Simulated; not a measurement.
# (BeO)10 cage of four- and six-membered rings (Be₁₀O₁₀): inputs that go wrong

Aim: try 4 inputs for (BeO)10 cage of four- and six-membered rings (Be₁₀O₁₀) as typed, read how each ends, and find what has to change.

Method: the settings change from run to run; program: unnamed code, Gaussian basis.

6 further runs of the same task are left out: 4 that didn't finish, 2 set aside as unsound or not needed. Runs told in other sessions of the task aren't counted.

**1. The geometry**

An earlier PBE-D4/def2-SVP relaxation fixed the geometry.

20 atoms, charge 0, spin multiplicity 1.

Atoms are counted from 1 here; the program's logs count them from 0.

Bond lengths: Be1–O2 1.571 Å, Be1–O4 1.679 Å, Be1–O6 1.566 Å, O2–Be3 1.678 Å, O2–Be9 1.585 Å, Be3–O4 1.571 Å, Be3–O10 1.566 Å, O4–Be5 1.585 Å, Be5–O6 1.653 Å, Be5–O12 1.571 Å, O6–Be7 1.567 Å, Be7–O8 1.648 Å, Be7–O14 1.567 Å, O8–Be9 1.570 Å, O8–Be17 1.570 Å, Be9–O10 1.654 Å, O10–Be11 1.567 Å, Be11–O12 1.649 Å and more. Angles: O2–Be1–O4 100.1°, O2–Be1–O6 124.6°, O4–Be1–O6 98.1°, Be1–O2–Be3 78.9°, Be1–O2–Be9 102.2°, Be3–O2–Be9 80.0°, O2–Be3–O4 100.1°, O2–Be3–O10 98.2°, O4–Be3–O10 124.6°, Be1–O4–Be3 78.9°, Be1–O4–Be5 79.9°, Be3–O4–Be5 102.1°, O4–Be5–O6 98.4°, O4–Be5–O12 130.9°, O6–Be5–O12 116.3°, Be1–O6–Be5 81.3°, Be1–O6–Be7 122.4°, Be5–O6–Be7 102.9° and more.

**2. Attempt 1**

Contents of in.yaml:

```yaml
crystal:
  periodic: [false, false, false]
  atoms:
    - {symbol: Be, position_ang: [0.739218, 0.721105, -2.683667]}
    - {symbol: O, position_ang: [0.924920, -0.832017, -2.833731]}
    - {symbol: Be, position_ang: [-0.742055, -0.720174, -2.682541]}
    - {symbol: O, position_ang: [-0.929744, 0.832680, -2.831870]}
    - {symbol: Be, position_ang: [-0.749714, 1.335232, -1.339301]}
    - {symbol: O, position_ang: [0.893785, 1.509318, -1.339715]}
    - {symbol: Be, position_ang: [1.319053, 0.813862, -0.001148]}
    - {symbol: O, position_ang: [1.395270, -0.832734, -0.001122]}
    - {symbol: Be, position_ang: [0.748284, -1.335248, -1.340729]}
    - {symbol: O, position_ang: [-0.896530, -1.508864, -1.338804]}
    - {symbol: Be, position_ang: [-1.318568, -0.814157, 0.001117]}
    - {symbol: O, position_ang: [-1.396211, 0.832557, 0.001134]}
    - {symbol: Be, position_ang: [-0.747856, 1.335187, 1.340699]}
    - {symbol: O, position_ang: [0.896071, 1.508863, 1.338488]}
    - {symbol: Be, position_ang: [0.742770, 0.720382, 2.682485]}
    - {symbol: O, position_ang: [-0.925148, 0.832222, 2.833555]}
    - {symbol: Be, position_ang: [0.750070, -1.335407, 1.339360]}
    - {symbol: O, position_ang: [-0.894245, -1.509357, 1.340065]}
    - {symbol: Be, position_ang: [-0.738705, -0.720801, 2.683723]}
    - {symbol: O, position_ang: [0.929345, -0.832639, 2.832003]}
basis:
  gaussian: {orbitals: def2-TZVPP, final_grid: {core_spheres: 5, valence_spheres: 4, degree: 11}, nuclear_model: gaussian}
magnetization: {spin_polarized: true, initial_magnetization: 2}
hamiltonian: {xc: {name: PBE0}, dispersion: d3bj, pseudopotentials: {relativity: none}}
scf: {omitted_lower_state_checks: [starts]}
output: {forces: true}
```

Command:

```console
$ dft run in.yaml --threads 4 --pin off --events-out ev --progress --plain --max-ram 6963MiB
```

Log:

```text
Functional definition: PBE0
  name "PBE0"
  cite "Adamo & Barone, J. Chem. Phys. 110, 6158 (1999) doi:10.1063/1.478522"
  cite "Perdew, Burke & Ernzerhof, Phys. Rev. Lett. 77, 3865 (1996) doi:10.1103/PhysRevLett.77.3865"
  parent pbe
  parameter a = 0.25
  parameter kappa = 0.804
  parameter beta = 0.06672455060314922
  exchange = (1 - a)*pbe_x(kappa = kappa, mu = beta*pi^2/3) + a*exact_x
  correlation = pbe_c(beta = beta)
these checks for a lower state are left out or cut short: starts
2920 factors; their error is unknown
mean field evaluation 1: about -24461.0682 eV, gradient 1.0e2 eV
mean field evaluation 2: about -24402.2007 eV, gradient 1.6e2 eV
mean field evaluation 4: about -24494.7958 eV, gradient 1.5e1 eV
mean field evaluation 8: about -24495.4681 eV, gradient 1.2e0 eV
mean field evaluation 16: about -24495.5143 eV, gradient 1.8e-2 eV
mean field evaluation 32: about -24495.5733 eV, gradient 5.9e-1 eV
Error: SIGTERM received: run cancelled behind 45 evaluations of the mean field
```

Wall time 8.1 min (4 threads of Arm Neoverse V1, shared host).

What is wrong: The clock ran out, after 45 evaluations of the mean field. What it printed up to there is unfinished. The size of the job: 20 atoms, 500 basis functions. What to do: allow more time or more cores. The input also asks for charge 0 and multiplicity 3, not those of the species named; set them back first.

**3. Attempt 2**

Contents of in.yaml:

```yaml
crystal:
  periodic: [false, false, false]
  atoms:
    - {symbol: Be, position_ang: [0.739218, 0.721105, -2.683667]}
    - {symbol: O, position_ang: [0.924920, -0.832017, -2.833731]}
    - {symbol: Be, position_ang: [-0.742055, -0.720174, -2.682541]}
    - {symbol: O, position_ang: [-0.929744, 0.832680, -2.831870]}
    - {symbol: Be, position_ang: [-0.749714, 1.335232, -1.339301]}
    - {symbol: O, position_ang: [0.893785, 1.509318, -1.339715]}
    - {symbol: Be, position_ang: [1.319053, 0.813862, -0.001148]}
    - {symbol: O, position_ang: [1.395270, -0.832734, -0.001122]}
    - {symbol: Be, position_ang: [0.748284, -1.335248, -1.340729]}
    - {symbol: O, position_ang: [-0.896530, -1.508864, -1.338804]}
    - {symbol: Be, position_ang: [-1.318568, -0.814157, 0.001117]}
    - {symbol: O, position_ang: [-1.396211, 0.832557, 0.001134]}
    - {symbol: Be, position_ang: [-0.747856, 1.335187, 1.340699]}
    - {symbol: O, position_ang: [0.896071, 1.508863, 1.338488]}
    - {symbol: Be, position_ang: [0.742770, 0.720382, 2.682485]}
    - {symbol: O, position_ang: [-0.925148, 0.832222, 2.833555]}
    - {symbol: Be, position_ang: [0.750070, -1.335407, 1.339360]}
    - {symbol: O, position_ang: [-0.894245, -1.509357, 1.340065]}
    - {symbol: Be, position_ang: [-0.738705, -0.720801, 2.683723]}
    - {symbol: O, position_ang: [0.929345, -0.832639, 2.832003]}
basis:
  gaussian: {orbitals: pcseg-2, fitting: {mean_field: cc-pVTZ-jkfit}}
hamiltonian: {xc: {name: wB97X-V}}
scf: {omitted_lower_state_checks: [starts]}
```

The command is unchanged.

Log:

```text
Functional definition: wB97X-V
  name "wB97X-V"
  cite "Mardirossian & Head-Gordon, Phys. Chem. Chem. Phys. 16, 9904 (2014) doi:10.1039/C3CP54374A"
  cite "Becke, J. Chem. Phys. 107, 8554 (1997) doi:10.1063/1.475007"
  cite "Vydrov & Van Voorhis, J. Chem. Phys. 133, 244103 (2010) doi:10.1063/1.3521275"
  parameter omega = 0.3/bohr
  parameter cx = 0.167
  parameter cx1 = 0.603
  parameter cx2 = 1.194
  parameter css0 = 0.556
  parameter css1 = -0.257
  parameter cos0 = 1.219
  parameter cos1 = -1.850
  parameter b = 6.0
  parameter c = 0.01
  exchange = spin_sum(e_x_unif_sr(omega)*poly(b97_u_x, 1 - cx, cx1, cx2)) + cx*exact_x_sr(omega) + exact_x_lr(omega)
  correlation = spin_sum(e_c_pw_same_spin*poly(b97_u_same, css0, css1))
      + integral(e_c_pw_opposite_spin*poly(b97_u_opposite, cos0, cos1)) + vv10(b, c)
these checks for a lower state are left out or cut short: starts
Error: <dir> the basis set cc-pVTZ-JKFIT has no functions for Be
```

It took 0.1 s on 4 threads of Arm Neoverse V1, shared host.

**Diagnosis.** The program refused the input. The fitting set named has no entry for an element of this molecule. Cure: leave the fitting key out, or name a set that covers all elements and suits the basis.

**4. Attempt 3**

Contents of in.yaml:

```yaml
crystal:
  periodic: [false, false, false]
  atoms:
    - {symbol: Be, position_ang: [0.739218, 0.721105, -2.683667]}
    - {symbol: O, position_ang: [0.924920, -0.832017, -2.833731]}
    - {symbol: Be, position_ang: [-0.742055, -0.720174, -2.682541]}
    - {symbol: O, position_ang: [-0.929744, 0.832680, -2.831870]}
    - {symbol: Be, position_ang: [-0.749714, 1.335232, -1.339301]}
    - {symbol: O, position_ang: [0.893785, 1.509318, -1.339715]}
    - {symbol: Be, position_ang: [1.319053, 0.813862, -0.001148]}
    - {symbol: O, position_ang: [1.395270, -0.832734, -0.001122]}
    - {symbol: Be, position_ang: [0.748284, -1.335248, -1.340729]}
    - {symbol: O, position_ang: [-0.896530, -1.508864, -1.338804]}
    - {symbol: Be, position_ang: [-1.318568, -0.814157, 0.001117]}
    - {symbol: O, position_ang: [-1.396211, 0.832557, 0.001134]}
    - {symbol: Be, position_ang: [-0.747856, 1.335187, 1.340699]}
    - {symbol: O, position_ang: [0.896071, 1.508863, 1.338488]}
    - {symbol: Be, position_ang: [0.742770, 0.720382, 2.682485]}
    - {symbol: O, position_ang: [-0.925148, 0.832222, 2.833555]}
    - {symbol: Be, position_ang: [0.750070, -1.335407, 1.339360]}
    - {symbol: O, position_ang: [-0.894245, -1.509357, 1.340065]}
    - {symbol: Be, position_ang: [-0.738705, -0.720801, 2.683723]}
    - {symbol: O, position_ang: [0.929345, -0.832639, 2.832003]}
basis:
  gaussian: {orbitals: def2-SVPD}
total_charge: -1
magnetization: {spin_polarized: true, initial_magnetization: 1}
hamiltonian: {xc: {name: TPSS}}
scf: {lower_state_search: off}
output: {forces: true}
```

Same command.

Log:

```text
Error: YAML parse error: error: line 28 column 19: hamiltonian.xc: no functional is named "TPSS"; the names, which are not case-sensitive, are SVWN5, SPW92, PBE, PBE0, PBEsol, revPBE, revPBE0, RPBE, rPW86-PBE, HSE06, wPBEh, LC-wPBE, HISS, HF, BLYP, B3LYP, B3LYP5, BHLYP, CAM-B3LYP, r2SCAN, r2SCANh, r2SCAN0, r2SCAN50, B97, wB97, wB97X, wB97X-V, B97M-V, wB97M-V, B2PLYP, B2GP-PLYP, PBE0-DH, PBE-QIDH
  --> <input>:28:19
   |
26 | total_charge: -1
27 | magnetization: {spin_polarized: true, initial_magnetization: 1}
28 | hamiltonian: {xc: {name: TPSS}}
   |                   ^ hamiltonian.xc: no functional is named "TPSS"; the names, which are not case-sensitive, are SVWN5, SPW92, PBE, PBE0, PBEsol, revPBE, revPBE0, RPBE, rPW86-PBE, HSE06, wPBEh, LC-wPBE, HISS, HF, BLYP, B3LYP, B3LYP5, BHLYP, CAM-B3LYP, r2SCAN, r2SCANh, r2SCAN0, r2SCAN50, B97, wB97, wB97X, wB97X-V, B97M-V, wB97M-V, B2PLYP, B2GP-PLYP, PBE0-DH, PBE-QIDH
29 | scf: {lower_state_search: off}
30 | output: {forces: true}
   |
```

Run time: 0.05 s. Hardware: 4 threads of Arm Neoverse V1, shared host.

Diagnosis: The program refused the input. The method's name isn't one that the program takes here. It also asks for charge -1 and multiplicity 2, another species or state than the molecule above. Fix: name a functional that the program knows, and set charge and spin to those of the species named.

**5. Attempt 4**

Contents of in.yaml:

```yaml
crystal:
  periodic: [false, false, false]
  atoms:
    - {symbol: Be, position_ang: [0.732021, 0.837277, -2.746879]}
    - {symbol: O, position_ang: [0.929884, -0.867913, -2.836632]}
    - {symbol: Be, position_ang: [-0.762763, -0.591958, -2.687910]}
    - {symbol: O, position_ang: [-0.827433, 1.057080, -2.715437]}
    - {symbol: Be, position_ang: [-0.682393, 1.378733, -1.467722]}
    - {symbol: O, position_ang: [0.901416, 1.577549, -1.286214]}
    - {symbol: Be, position_ang: [1.363348, 0.803929, 0.045444]}
    - {symbol: O, position_ang: [1.351333, -0.987009, -0.359820]}
    - {symbol: Be, position_ang: [0.874842, -1.378467, -1.215650]}
    - {symbol: O, position_ang: [-1.139618, -1.415715, -1.422973]}
    - {symbol: Be, position_ang: [-1.427145, -0.586718, -0.127723]}
    - {symbol: O, position_ang: [-1.322018, 0.822038, 0.053583]}
    - {symbol: Be, position_ang: [-0.692187, 1.330298, 1.433826]}
    - {symbol: O, position_ang: [0.888154, 1.549551, 1.382530]}
    - {symbol: Be, position_ang: [0.808633, 0.699303, 2.660401]}
    - {symbol: O, position_ang: [-1.016363, 0.850214, 2.821815]}
    - {symbol: Be, position_ang: [0.526026, -1.495296, 1.193253]}
    - {symbol: O, position_ang: [-0.961626, -1.491099, 1.534342]}
    - {symbol: Be, position_ang: [-0.719427, -0.793016, 2.555424]}
    - {symbol: O, position_ang: [0.915865, -0.900043, 2.744227]}
basis:
  gaussian: {orbitals: x2c-TZVPPall, nuclear_model: gaussian}
hamiltonian: {xc: {name: PBE0}}
scf: {omitted_lower_state_checks: [starts]}
relax: {f_tol: 0.001, max_steps: 2}
output: {forces: true}
```

The command is unchanged.

Log:

```text
Functional definition: PBE0
  name "PBE0"
  cite "Adamo & Barone, J. Chem. Phys. 110, 6158 (1999) doi:10.1063/1.478522"
  cite "Perdew, Burke & Ernzerhof, Phys. Rev. Lett. 77, 3865 (1996) doi:10.1103/PhysRevLett.77.3865"
  parent pbe
  parameter a = 0.25
  parameter kappa = 0.804
  parameter beta = 0.06672455060314922
  exchange = (1 - a)*pbe_x(kappa = kappa, mu = beta*pi^2/3) + a*exact_x
  correlation = pbe_c(beta = beta)
these checks for a lower state are left out or cut short: starts
2920 factors; their error is unknown
mean field evaluation 1: about -24463.4968 eV, gradient 1.6e2 eV
mean field evaluation 2: about -24375.7133 eV, gradient 2.7e2 eV
mean field evaluation 4: about -24505.1238 eV, gradient 2.2e1 eV
mean field evaluation 8: about -24505.8627 eV, gradient 7.8e-2 eV
mean field evaluation 16: about -24505.8792 eV, gradient 4.0e-4 eV
mean field -24505.87918992 eV, -900.5744495482 hartree, gradient 7.0e-5 eV, S^2 0.000000; 0 other end points of the search recorded, 0 dependent functions left out
the calculation of the forces begins
reference -24505.87926506 eV, -900.5744523092 hartree; 60, 60 occupied and 440, 440 virtual orbitals, 2920 factors
relax step   1: F+E_penalty+E_count = -24505.87918992 eV  Δ(F+E_penalty+E_count) = +0.000e0 eV  max|allowed force component| = 3.383e1 eV/Å  Δτ_max = 0.0000 Å  (32 SCF iters, accepted)
these checks for a lower state are left out or cut short: starts, cluster_reference, orbital_swaps, neighbouring_geometries, increment
2920 factors; their error is unknown
mean field -24514.41346025 eV, -900.8880781981 hartree, gradient 2.1e-5 eV, S^2 0.000000; 0 other end points of the search recorded, 0 dependent functions left out
the calculation of the forces begins
reference -24514.41353522 eV, -900.8880809529 hartree; 60, 60 occupied and 440, 440 virtual orbitals, 2920 factors
relax step   2: F+E_penalty+E_count = -24514.41346025 eV  Δ(F+E_penalty+E_count) = -8.534e0 eV  max|allowed force component| = 7.308e0 eV/Å  Δτ_max = 0.1964 Å  (38 SCF iters, accepted)
Error: geometry relaxation did not converge after 2 steps: max|allowed force component| = 7.31e0 eV/Å (threshold 1.0e-3). Raise `relax.max_steps` over both its present limit and 2, loosen `relax.f_tol`, or start from a geometry closer to equilibrium. Where this run's directory can be resumed (`checkpoint.write`), a resume goes on for up to `relax.max_steps` more
```

It took 79 s on 4 threads of Arm Neoverse V1, shared host; peak memory 2.3 GiB.

**Diagnosis.** The run did not converge. The relaxation is allowed too few steps for its threshold. The start was also shaken off the relaxed geometry, so there is far to go. Cure: raise relax.max_steps.

**6. Summary**

| attempt | level | ended | cause | time |
| --- | --- | --- | --- | --- |
| 1 | PBE0/def2-TZVPP | timeout | the time limit | 8.1 min |
| 2 | wB97X-V/pcseg-2 | refused | the fitting set named has no entry for an element of this molecule | 0.1 s |
| 3 | TPSS/def2-SVPD | refused | the method's name isn't one that the program takes here | 0.05 s |
| 4 | PBE0/x2c-TZVPPall | not converged | the relaxation is allowed too few steps for its threshold | 79 s |

In words: 1 timeout, 2 refused, 1 not converged. A refusal costs next to no computing time.
